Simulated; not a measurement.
# BW: one candidate structure

Aim: relax BW from this start, structure reported for this formula (I4_1/amd, No. 141), and see where it ends.

Computed with an electronic-structure code (DFT PBE, scalar-relativistic, plane waves, PAW, unless a step's input says otherwise).

### 1 The structure to begin with

It takes space group I4_1/amd (No. 141, tetragonal). The conventional cell has a = 3.115 Å, b = 3.115 Å, c = 16.930 Å, α = 90.00°, β = 90.00°, γ = 90.00°. Around B (site symmetry 2mm) lie 2 B at 1.74 Å and 6 W at 2.24 to 2.35 Å. W (site symmetry 2mm) is surrounded by 6 B at 2.24 to 2.35 Å.

Structure file:

```cif
data_structure
_symmetry_space_group_name_H-M 'I4_1/amd:1'
_symmetry_Int_Tables_number 141
_cell_length_a 3.1150
_cell_length_b 3.1150
_cell_length_c 16.9300
_cell_angle_alpha 90.000
_cell_angle_beta 90.000
_cell_angle_gamma 90.000
_cell_volume 164.28
loop_
_atom_site_label
_atom_site_type_symbol
_atom_site_symmetry_multiplicity
_atom_site_Wyckoff_symbol
_atom_site_fract_x
_atom_site_fract_y
_atom_site_fract_z
_atom_site_occupancy
B1 B 8 e 0.00000 0.00000 0.35200 1
W1 W 8 e 0.00000 0.00000 0.19700 1
```

### 2 Quick check of gap, pressure and forces

input.yaml

```yaml
crystal:
  lattice:
    - [-1.5575, 1.5575, 8.465]
    - [1.5575, -1.5575, 8.465]
    - [1.5575, 1.5575, -8.465]
  atoms:
    - { symbol: B, position: [0.352, 0.352, 0.0] }
    - { symbol: B, position: [0.102, 0.602, 0.5] }
    - { symbol: B, position: [0.398, 0.898, 0.5] }
    - { symbol: B, position: [0.648, 0.648, 0.0] }
    - { symbol: W, position: [0.197, 0.197, 0.0] }
    - { symbol: W, position: [0.947, 0.447, 0.5] }
    - { symbol: W, position: [0.553, 0.053, 0.5] }
    - { symbol: W, position: [0.803, 0.803, 0.0] }
basis:
  ecutwfc: 420
kpoints:
  mp_grid: { grid: [8, 8, 8] }
hamiltonian:
  xc: pbe
scf:
  occupations: { method: gaussian, width: 0.1 }
  lower_state_search: "off"
output:
  forces: true
  stress: true
  eigenvalues: true
```

On the command line:

```sh
> dft run input.yaml --threads 1 --pin off --max-ram 2560MiB --backend cpu --events-out ev --progress --plain --runs-dir out
```

Standard output (excerpt; [...] marks lines left out):

```text
Warning: RAYON_NUM_THREADS=1 ignored (pool sized by the plan → 1); use --threads N
[...]
Pseudopotentials: kind: paw
Pseudopotential: B, paw, valence charge 3, recommended cutoff 420 eV (normal), B.paw
Pseudopotential: W, paw, valence charge 14, recommended cutoff 420 eV (normal), W.paw
Functional definition: PBE
[...]
Crystal: 8 atoms, lattice volume = 82.138 Å³
Basis set: ecut = 420 eV, 1641 PW (Γ), FFT grids on a1+a3, a2+a3, a3, exchange–correlation on 48×48×120 points (8 copies of the dense FFT grid, shifted against one another)
Bands: 42, of which v1, the nominal top of the filled ones, is band 34 counted from 1 (33 counted from 0)
Symmetry: 16 space group operations
[...]
Entropy (-TS):   -0.010446 eV (-1.306 meV/atom)
Fermi energy:    22.007335 eV
[...]
--- Forces (eV/Å), atoms counted from 1 ---
  atom   1  B     -0.00000000     0.00000000    -2.01675649
  atom   2  B      0.00000000     0.00000000    -2.01675649
  atom   3  B      0.00000000     0.00000000     2.01675649
  atom   4  B     -0.00000000     0.00000000     2.01675649
  atom   5  W      0.00000000     0.00000000     0.47418315
  atom   6  W      0.00000000     0.00000000     0.47418315
  atom   7  W     -0.00000000     0.00000000    -0.47418315
  atom   8  W     -0.00000000     0.00000000    -0.47418315
[...]
--- Stress (GPa, compression-positive) ---
        9.251575       0.000000       0.000000
        0.000000       9.251575       0.000000
        0.000000       0.000000      14.542199
  P = ⅓ Tr σ = 11.0151 GPa (110.151 kbar)
--- Band table (eV; the first three rows and the last of 59) ---
[...]
```

It took 12 s on 1 thread of an Arm CPU, shared host; peak memory 0.42 GiB.

The probe gives pressure 11.0 GPa, largest force 2.02 eV/Å, gap on this mesh none (metal). Stress or forces are large, so a loose relaxation on a coarse mesh comes first.

[end of part 1 of 3]
